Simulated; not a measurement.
# SiGe(100) (F-43m bulk, slab 7 Å thick) with one adsorbed N2 in a 2 × 2 cell: what a tunnelling microscope would see, part 3 of 4

Aim: relax SiGe(100) (F-43m bulk, slab 7 Å thick) with one adsorbed N2 in a 2 × 2 cell, then simulate its STM images at several biases, and see how charge moves on adsorption.

DFT PBE+D3(BJ), scalar-relativistic, plane waves, PAW. The steps go on from the part before.

## Step 4: Slab and adsorbate together, for the difference

input.yaml

```yaml
crystal:
  lattice:
    - [7.83887874, 0.0, 0.0]
    - [0.0, 7.83887874, 0.0]
    - [0.0, 0.0, 25.7686555247]
  atoms:
    - { symbol: Ge, position: [0.0, 0.25, 0.3298581097] }
    - { symbol: Ge, position: [0.0, 0.75, 0.3298581097] }
    - { symbol: Ge, position: [0.5, 0.25, 0.3298581097] }
    - { symbol: Ge, position: [0.5, 0.75, 0.3298581097] }
    - { symbol: Si, position: [0.25, 0.25, 0.38363395] }
    - { symbol: Si, position: [0.25, 0.75, 0.38363395] }
    - { symbol: Si, position: [0.75, 0.25, 0.38363395] }
    - { symbol: Si, position: [0.75, 0.75, 0.38363395] }
    - { symbol: Ge, position: [0.25, 0.0, 0.4374097903] }
    - { symbol: Ge, position: [0.25, 0.5, 0.4374097903] }
    - { symbol: Ge, position: [0.75, 0.0, 0.4374097903] }
    - { symbol: Ge, position: [0.75, 0.5, 0.4374097903] }
    - { symbol: Si, position: [0.0, 0.0007591144, 0.4912297859] }
    - { symbol: Si, position: [0.0, 0.4992408856, 0.4912297859] }
    - { symbol: Si, position: [0.5, 0.0002397327, 0.4913995563] }
    - { symbol: Si, position: [0.5, 0.4997602673, 0.4913995563] }
    - { symbol: Ge, position: [0.0, 0.25, 0.5459985261] }
    - { symbol: Ge, position: [0.0, 0.75, 0.5450966198] }
    - { symbol: Ge, position: [0.5, 0.25, 0.545926974] }
    - { symbol: Ge, position: [0.5, 0.75, 0.5459454648] }
    - { symbol: Si, position: [0.2501082826, 0.25, 0.5997987275] }
    - { symbol: Si, position: [0.2492104587, 0.75, 0.5990767784] }
    - { symbol: Si, position: [0.7498917174, 0.25, 0.5997987275] }
    - { symbol: Si, position: [0.7507895413, 0.75, 0.5990767784] }
    - { symbol: "N", position: [0.5, 0.75, 0.7060434275] }
    - { symbol: "N", position: [0.5, 0.75, 0.7488481037] }
basis:
  ecutwfc: 420.0
  fft_grid_basis: typed
kpoints:
  mp_grid: { grid: [4, 4, 1] }
hamiltonian:
  xc: pbe
  dispersion: d3bj
  pseudopotentials: { kind: paw }
scf:
  occupations: { method: gaussian, width: 0.1 }
output:
  forces: true
  eigenvalues: true
  write_density: true
  volumetric_format: npy
  bader: true
efield:
  axis: 3
  dipole_correction: true
  ramp_width: 0.04
checkpoint:
  read: start.run
  write: ck
  compress: false
  write_wavefunctions: false
  write_every: 100000
```

Command:

```sh
dft run input.yaml --threads 4 --pin off --max-ram 8847MiB --backend cpu --events-out ev --progress --plain --runs-dir out
```

The program printed:

```text
Warning: RAYON_NUM_THREADS=4 ignored (pool sized by the plan → 4); use --threads N
Engine: dft, aarch64-unknown-linux-gnu
Pseudopotentials: kind: paw
Pseudopotential: Ge, paw, valence charge 14, recommended cutoff 420 eV (normal), Ge.paw
Pseudopotential: Si, paw, valence charge 4, recommended cutoff 420 eV (normal), Si.paw
Pseudopotential: N, paw, valence charge 5, recommended cutoff 420 eV (normal), N.paw
Functional definition: PBE
  parameter kappa = 0.804
  parameter beta = 0.06672455060314922
  exchange = pbe_x(kappa = kappa, mu = beta*pi^2/3)
  correlation = pbe_c(beta = beta)
Crystal: 26 atoms, lattice volume = 1583.433 Å³
Basis set: ecut = 420 eV, 30959 PW (Γ), exchange–correlation on 108×108×360 points (8 copies of the dense FFT grid, shifted against one another)
Bands: 139, of which v1, the nominal top of the filled ones, is band 113 counted from 1 (112 counted from 0)
Symmetry: 4 space group operations
Space group: Pmm2 (ITA 25), of the structure as read, at distance tolerance 1.2e-4 Å
k-points: 9 of 16
Non-local potential: Ge, projectors of the file, l = 0: 2, l = 1: 2, l = 2: 3, l = 3: 1
Non-local potential: Si, projectors of the file, l = 0: 2, l = 1: 2, l = 2: 2
Non-local potential: N, projectors of the file, l = 0: 2, l = 1: 2, l = 2: 1
PAW form: soft (Blöchl's): semilocal exchange-correlation on the pseudo side does not see the compensation charge
PAW one-centre angular grid: Ge, 590 points (default); XC on 64 Gauss nodes
PAW one-centre angular grid: Si, 110 points (default); XC on 64 Gauss nodes
PAW one-centre angular grid: N, 110 points (default); XC on 64 Gauss nodes
Initial density: read from a saved state, or passed on in memory by an earlier SCF of this step, an earlier step, the calling program or the single point that the run made first
Stability of the state it starts from, as read at its close in the unpolarized treatment: not read negative (Ritz values of 1 − χ₀K, real part plus size of imaginary part, from 1.0 to 1.1, by its mixing steps under the symmetry group of the SCF that read it)
Initial wavefunctions: pseudopotential atomic-orbital guess
Functional: x = pbe(κ = 0.804, μ = 0.2195149727645171), c = pbe(β = 0.06672455060314922)
iter 1 solved again at ethr=8.99e-7 eV; its pass at ethr=3.10e-3 eV (dr2=2.03e-3 eV) is discarded
SCF iter   1: F=—  HF=-59929.612948 eV  |F-HF|=—  |Δ(HF+E_count)|=         —  Δρ=1.89e-6  dr2=5.34e-8  ethr=8.99e-7  p=-0.040 e·Å  D=-4.60e-3 V/Å  ΔV_dip=0.12 eV  dr2_dipole=1.26e-11  V_vac-E_F(+/−)=5.22/5.10 eV  ⟨swp⟩=4.0  Hψ=8305  notcnv=0
efield: sawtooth ramp at fractional position 0.9800 (handed on by an earlier solve), width 0.0400; the density the first Hamiltonian is built on has a dipole p = -0.040 e·Å; the dipole correction subtracts the counter field D = -4.60e-3 V/Å, which shifts the + side's vacuum level by +0.12 eV against the − side's; the planar-averaged density in the ramp window peaks in size at 2.7e-6 e/Å³
eigensolver tolerance schedule: the retry pair's looser diagonalisation over-reported the residual by 38072.69 of it (diagonalisation noise at an unbounded share of the residual, at the tolerance the schedule requests for it); recorded, not acted on — ethr = c·dr2/N_el stays at c = 1.0e-1
preconditioner: auto → LDOS  [metal: Δε(μ)=0.066 eV  Ē_g=7.321 eV  σ=0.100 eV  W_gap=0.36  n_scr=220 (ndim 8)  ℏωp=9.5 eV  f_vac=0.576  D(μ)=11.66/eV (n_scr^D=40)  β→1.0]
SCF iter   2: F=—  HF=-59929.613138 eV  |F-HF|=—  |Δ(HF+E_count)|=   1.91e-4  Δρ=3.05e-6  dr2=1.37e-7  ethr=2.36e-11  p=-0.040 e·Å  D=-4.60e-3 V/Å  ΔV_dip=0.12 eV  dr2_dipole=1.78e-9  V_vac-E_F(+/−)=5.22/5.10 eV  ⟨swp⟩=13.6  Hψ=7678  notcnv=0
SCF iter   3: F=-59929.613138 eV  HF=-59929.613138 eV  |F-HF|=1.74e-8  |Δ(HF+E_count)|=   5.89e-8  Δρ=1.14e-6  dr2=1.98e-8  ethr=2.36e-11  p=-0.040 e·Å  D=-4.60e-3 V/Å  ΔV_dip=0.12 eV  dr2_dipole=1.33e-10  V_vac-E_F(+/−)=5.22/5.10 eV  ⟨swp⟩=2.0  Hψ=3972  notcnv=0
SCF 1 converged in 3 iterations: F = -59929.613138 eV  dr2 = 1.98e-8
SCF converged after 3 iterations
Free energy (F): -59929.613138 eV
Harris-Foulkes:  -59929.613138 eV  (|F-HF|=1.74e-8)
Internal energy: -59929.554832 eV  (E = F + TS)
E sigma→0 (E₀):  -59929.583985 eV
Entropy (-TS):   -0.058306 eV (-2.243 meV/atom)
Fermi energy:    -1.048190 eV
Dipole field:    D = -0.004605 V/Å  (p = -0.040293 e·Å, saw-weighted, corrected)
Work function:   Φ+ = 5.2217 eV   Φ− = 5.1031 eV
Levels:          The Fermi level and band energies are counted from a zero that moves with the ramp; work functions are not
--- Per-component energies (eV) ---
  E_band       = -3656.633339
  E_kinetic    = 2040.749344
  E_local      = -166469.490447  (includes V_loc(G=0)·N_el)
  E_nonlocal   = 5420.155730
  E_hartree    = 80304.136759
  E_xc         = -1668.163908
  E_vxc        = -1458.604002  (∫ρ·V_xc dr)
  E_paw        = -30629.414999  (= ΣΔE_a)
  E_vpaw       = -3796.672541  (= ΣTr[D̂ρ^β])
  E_aug_tail   = 0.003711  (compensation charges beyond the density's cutoff)
  E_efield     = 0.000093  (sawtooth field / dipole correction)
  E_vefield    = -1.021053  (∫n·V_field dr)
  E_ewald      = 51078.557216
  E_disp       = -6.088332  (pairwise vdW)
  E_smearing   = -0.058306  (= −TS)
  E_closure    = -0.000000  (closes the sum)
  Σ components = -59929.613138   (vs F -59929.613138, Δ=0.00e0)
--- Forces (eV/Å), atoms counted from 1 ---
  atom   1  Ge     0.00000000     0.00000000    -0.14927590
  atom   2  Ge     0.00000000     0.00000000    -0.13453897
  atom   3  Ge     0.00000000     0.00000000    -0.13968923
  atom   4  Ge     0.00000000     0.00000000    -0.13755224
  atom   5  Si    -0.00688059     0.00000000     0.00711202
  atom   6  Si    -0.00644388     0.00000000     0.00111700
  atom   7  Si     0.00688059     0.00000000     0.00711202
  atom   8  Si     0.00644388     0.00000000     0.00111700
  atom   9  Ge     0.01640260     0.00450865     0.13601018
  atom  10  Ge     0.01640260    -0.00450865     0.13601018
  atom  11  Ge    -0.01640260     0.00450865     0.13601018
  atom  12  Ge    -0.01640260    -0.00450865     0.13601018
  atom  13  Si     0.00000000    -0.00034803    -0.00006406
  atom  14  Si     0.00000000     0.00034803    -0.00006406
  atom  15  Si     0.00000000    -0.00030567    -0.00005181
  atom  16  Si     0.00000000     0.00030567    -0.00005181
  atom  17  Ge     0.00000000     0.00000000     0.00057607
  atom  18  Ge     0.00000000     0.00000000    -0.00114574
  atom  19  Ge     0.00000000     0.00000000    -0.00008393
  atom  20  Ge     0.00000000     0.00000000    -0.00017476
  atom  21  Si    -0.00011899     0.00000000    -0.00018125
  atom  22  Si     0.00199590     0.00000000     0.00004192
  atom  23  Si     0.00011899     0.00000000    -0.00018125
  atom  24  Si    -0.00199590     0.00000000     0.00004192
  atom  25  N      0.00000000     0.00000000    -0.01236940
  atom  26  N      0.00000000     0.00000000     0.01424828
  max |Σ_I F_I| component: 1.75e-5 eV/Å
--- Band table (eV; the first three rows and the last of 9) ---
  k-point 0: bands = ["-25.1798", "-25.1797", "-25.1772", "-25.1771", "-25.1760", "-25.1758", "-25.1734", "-25.1731", "-25.1683", "-25.1643", "-25.1626", "-25.1606", "-25.1563", "-25.1562", "-25.1546", "-25.1526", "-25.1360", "-25.1336", "-25.1336", "-25.1314", "-25.0660", "-25.0616", "-25.0594", "-25.0545", "-25.0293", "-25.0260", "-25.0251", "-25.0206", "-25.0141", "-25.0140", "-25.0113", "-25.0094", "-25.0059", "-25.0056", "-24.9961", "-24.9928", "-24.9910", "-24.9881", "-24.9822", "-24.9749", "-24.9735", "-24.9721", "-24.9597", "-24.9566", "-24.9555", "-24.9456", "-24.9448", "-24.9432", "-24.9395", "-24.9392", "-24.9359", "-24.9341", "-24.9320", "-24.9248", "-24.9243", "-24.9233", "-24.9177", "-24.9158", "-24.9147", "-24.9134", "-24.0752", "-12.6954", "-11.5352", "-11.0813", "-11.0307", "-10.9809", "-10.7815", "-10.5084", "-9.8529", "-9.5146", "-9.4790", "-9.3175", "-8.9955", "-8.5901", "-8.4432", "-8.4294", "-8.2598", "-7.6356", "-7.5172", "-7.4910", "-7.4634", "-7.4237", "-7.2182", "-7.0723", "-6.7546", "-6.2643", "-5.6496", "-4.8771", "-4.2025", "-4.1615", "-4.1527", "-3.9484", "-3.9424", "-3.6018", "-3.5453", "-3.2918", "-3.2510", "-2.2804", "-2.1850", "-2.1062", "-2.0772", "-2.0511", "-2.0261", "-2.0163", "-1.8614", "-1.8391", "-1.7692", "-1.7543", "-1.7337", "-1.7032", "-1.6965", "-1.5398", "-1.4870", "-1.1738", "-0.6380", "-0.5369", "-0.4655", "0.2784", "0.4718", "0.6785", "1.1740", "1.1869", "1.3489", "1.3766", "1.4902", "1.5075", "1.5108", "1.5415", "1.5982", "1.6535", "1.7079", "1.7548", "1.7785", "1.8120", "2.0114", "2.0802", "2.1531", "2.8623", "2.9380"]
  k-point 1: bands = ["-25.1793", "-25.1791", "-25.1772", "-25.1771", "-25.1767", "-25.1764", "-25.1733", "-25.1732", "-25.1670", "-25.1630", "-25.1629", "-25.1603", "-25.1573", "-25.1570", "-25.1545", "-25.1533", "-25.1357", "-25.1339", "-25.1332", "-25.1317", "-25.0653", "-25.0615", "-25.0596", "-25.0551", "-25.0292", "-25.0261", "-25.0251", "-25.0207", "-25.0140", "-25.0140", "-25.0114", "-25.0093", "-25.0060", "-25.0055", "-24.9959", "-24.9931", "-24.9910", "-24.9875", "-24.9822", "-24.9749", "-24.9739", "-24.9723", "-24.9597", "-24.9566", "-24.9555", "-24.9455", "-24.9449", "-24.9432", "-24.9394", "-24.9392", "-24.9359", "-24.9342", "-24.9320", "-24.9248", "-24.9244", "-24.9233", "-24.9177", "-24.9158", "-24.9147", "-24.9134", "-24.0752", "-12.5700", "-11.6340", "-11.4299", "-10.9008", "-10.8494", "-10.7787", "-10.2200", "-9.9376", "-9.8601", "-9.8444", "-9.5074", "-8.9265", "-8.5449", "-8.1832", "-8.0068", "-7.9332", "-7.7175", "-7.5172", "-7.5013", "-7.3974", "-7.2915", "-7.2409", "-7.1001", "-6.5982", "-6.2443", "-5.5003", "-5.1737", "-4.3138", "-4.2919", "-3.9879", "-3.6634", "-3.6396", "-3.6042", "-3.5741", "-3.5353", "-3.3731", "-3.1909", "-2.8621", "-2.8602", "-2.4764", "-2.2132", "-1.9849", "-1.8467", "-1.8146", "-1.7861", "-1.6919", "-1.6509", "-1.6440", "-1.5495", "-1.5172", "-1.1944", "-1.1911", "-1.1480", "-0.8602", "-0.6833", "-0.2230", "0.3927", "0.5939", "0.6849", "0.7788", "0.8198", "1.2897", "1.3470", "1.4156", "1.5404", "1.5814", "1.6396", "1.8600", "1.9463", "1.9671", "2.0272", "2.0713", "2.0899", "2.2228", "2.2229", "2.6511", "2.7411", "2.7949"]
  k-point 2: bands = ["-25.1781", "-25.1781", "-25.1778", "-25.1778", "-25.1772", "-25.1772", "-25.1732", "-25.1732", "-25.1645", "-25.1645", "-25.1596", "-25.1596", "-25.1592", "-25.1592", "-25.1541", "-25.1541", "-25.1348", "-25.1348", "-25.1325", "-25.1325", "-25.0642", "-25.0621", "-25.0592", "-25.0560", "-25.0292", "-25.0262", "-25.0250", "-25.0207", "-25.0139", "-25.0139", "-25.0115", "-25.0092", "-25.0060", "-25.0054", "-24.9957", "-24.9933", "-24.9910", "-24.9869", "-24.9822", "-24.9749", "-24.9743", "-24.9725", "-24.9597", "-24.9567", "-24.9555", "-24.9455", "-24.9449", "-24.9432", "-24.9394", "-24.9392", "-24.9359", "-24.9343", "-24.9319", "-24.9248", "-24.9244", "-24.9233", "-24.9178", "-24.9158", "-24.9148", "-24.9134", "-24.0752", "-12.2074", "-12.1993", "-11.1500", "-11.1310", "-10.5205", "-10.5201", "-10.4708", "-10.4542", "-9.9132", "-9.8983", "-9.5080", "-8.7472", "-8.7467", "-8.0059", "-7.9559", "-7.5173", "-7.5122", "-7.4355", "-7.4326", "-7.3096", "-7.3087", "-7.2674", "-7.2627", "-6.2994", "-5.9903", "-5.9265", "-4.7174", "-4.6982", "-3.9798", "-3.9773", "-3.9717", "-3.9638", "-3.8048", "-3.7846", "-3.4699", "-3.4435", "-3.4047", "-3.4018", "-2.9073", "-2.8972", "-2.0515", "-2.0277", "-1.7893", "-1.7511", "-1.7506", "-1.7494", "-1.6821", "-1.6576", "-1.2864", "-1.2759", "-1.2660", "-1.2288", "-0.4347", "-0.4208", "-0.3844", "-0.3599", "-0.3091", "-0.3056", "0.2335", "0.2679", "0.9585", "0.9644", "1.4731", "1.4853", "1.7333", "1.7795", "1.7918", "1.8468", "1.8866", "1.9182", "2.0743", "2.1800", "2.5204", "2.5445", "2.6325", "2.6856", "3.1108", "3.1285"]
  k-point 8: bands = ["-25.1779", "-25.1779", "-25.1779", "-25.1779", "-25.1754", "-25.1754", "-25.1752", "-25.1752", "-25.1608", "-25.1607", "-25.1606", "-25.1606", "-25.1580", "-25.1580", "-25.1580", "-25.1580", "-25.1336", "-25.1336", "-25.1336", "-25.1336", "-25.0639", "-25.0611", "-25.0602", "-25.0562", "-25.0292", "-25.0262", "-25.0250", "-25.0207", "-25.0139", "-25.0137", "-25.0108", "-25.0099", "-25.0062", "-25.0054", "-24.9957", "-24.9933", "-24.9910", "-24.9869", "-24.9817", "-24.9755", "-24.9743", "-24.9725", "-24.9584", "-24.9568", "-24.9540", "-24.9474", "-24.9452", "-24.9420", "-24.9405", "-24.9392", "-24.9364", "-24.9321", "-24.9302", "-24.9284", "-24.9234", "-24.9203", "-24.9188", "-24.9172", "-24.9153", "-24.9147", "-24.0752", "-11.7090", "-11.6999", "-11.6985", "-11.6947", "-10.7038", "-10.7006", "-10.6855", "-10.6834", "-9.5430", "-9.3798", "-9.3764", "-9.3757", "-9.3547", "-7.7107", "-7.6910", "-7.6880", "-7.6866", "-7.5169", "-7.5081", "-6.4003", "-6.3396", "-6.3287", "-6.3265", "-6.1791", "-5.1997", "-5.1996", "-5.1986", "-5.1965", "-4.4455", "-4.4448", "-4.4390", "-4.4346", "-4.2761", "-4.2758", "-4.2701", "-4.2637", "-3.3062", "-3.2975", "-3.2974", "-3.2819", "-2.7216", "-2.7209", "-2.7197", "-2.6991", "-1.5585", "-1.5404", "-1.5397", "-1.5052", "-1.1179", "-1.1023", "-1.1019", "-1.0725", "-0.4895", "-0.4886", "-0.4789", "-0.4774", "-0.1499", "-0.1470", "-0.1433", "-0.1277", "1.9609", "2.0120", "2.0960", "2.0972", "2.1254", "2.1755", "2.7095", "2.7118", "2.7129", "2.7669", "3.1556", "3.1583", "3.1984", "3.2117", "3.3796", "3.3899", "3.4083", "3.4578"]
--- Bader charges: 26 sites ---
  site symbol  charge [e]  shift [e]
     0     Ge     -0.0268     0.0020
     1     Ge     -0.0267     0.0019
     2     Ge     -0.0258     0.0019
     3     Ge     -0.0259     0.0020
     4     Si      0.1365     0.0022
     5     Si      0.1368     0.0022
     6     Si      0.1365     0.0022
     7     Si      0.1368     0.0022
     8     Ge     -0.2282     0.0015
     9     Ge     -0.2281     0.0015
    10     Ge     -0.2281     0.0015
    11     Ge     -0.2282     0.0015
    12     Si      0.2609     0.0028
    13     Si      0.2609     0.0028
    14     Si      0.2591     0.0029
    15     Si      0.2591     0.0029
    16     Ge     -0.3252     0.0021
    17     Ge     -0.3304     0.0019
    18     Ge     -0.3269     0.0021
    19     Ge     -0.3247     0.0021
    20     Si      0.1803     0.0005
    21     Si      0.2054     0.0005
    22     Si      0.1803     0.0005
    23     Si      0.2054     0.0005
    24      N     -0.0379     0.0001
    25      N      0.0052     0.0001
  estimated error of the sums over rays = 3.7e-4 e
```

Wall time 2.4 min (4 threads of Arm Neoverse V1, shared host); peak memory 4.2 GiB.

Read from this run: work function 5.22 eV (top face), 5.10 eV (bottom face); dipole along +c -0.040 e·Å per cell.

[end of part 3 of 4]
